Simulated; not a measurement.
**IrRu: the effect of target pressure**

IrRu:

```
CELL_PARAMETERS angstrom
2.72491 0.00000 0.00000
-1.36246 2.35984 0.00000
0.00000 0.00000 4.33070
ATOMIC_POSITIONS crystal
Ir 0.00000 0.00000 0.50000
Ru 0.66667 0.33333 0.00000
```

The cell comes from a database or a generator and needn't be the stable form of this composition.

Alike in all runs:

```yaml
Program: an electronic-structure code
Task: relaxation of cell and atoms
Functional: PBEsol
Potentials_or_basis: built-in PAW
Cutoff: "420 eV (not typed: the program's choice for these potentials)"
k_mesh: 11 × 11 × 6
Occupations: fermi-dirac, width 0.05 eV
Spin: no spin polarisation
```

Each run relaxes the cell or the atoms first.

| target pressure | relaxed volume (Å³/atom) |
| --- | --- |
| 0 GPa | 13.69 |
| 2 GPa | 13.61 |
| 5 GPa | 13.51 |
| 10 GPa | 13.34 |
| 20 GPa | 13.04 |
| 30 GPa | ? |

Task: What does the run with target pressure 30 GPa give?

Result: Relaxed volume 12.78 Å³/atom.

Worked out: In Murnaghan's law V^(-B') rises as a straight line in P. The other rows fit best with B' = 4.2, V0 = 13.69 Å³/atom and B0 = 372 GPa, which gives 12.77 Å³/atom at 30 GPa, against the run's 12.78.

Caveats: the plane-wave basis is chosen anew once the cell has moved, so the energies of steps on either side of that aren't comparable; the PAW data sets come from PBE, with cores solved anew for the run's functional, which leaves a small shift of forces and pressure.

Cost: 6 timed runs behind this (PBEsol cell relaxation; inputs of 2 atoms) took 26 to 44 s of wall time each (median 34 s), on 2 threads of Intel Xeon at 2.5 GHz (Skylake/Cascade Lake). Launch command: `dft run input.yaml --threads 2 --pin off --max-ram 5632MiB --backend cpu --events-out ev --progress --plain --runs-dir out`. The hosts were shared with other jobs. The program was a development build.
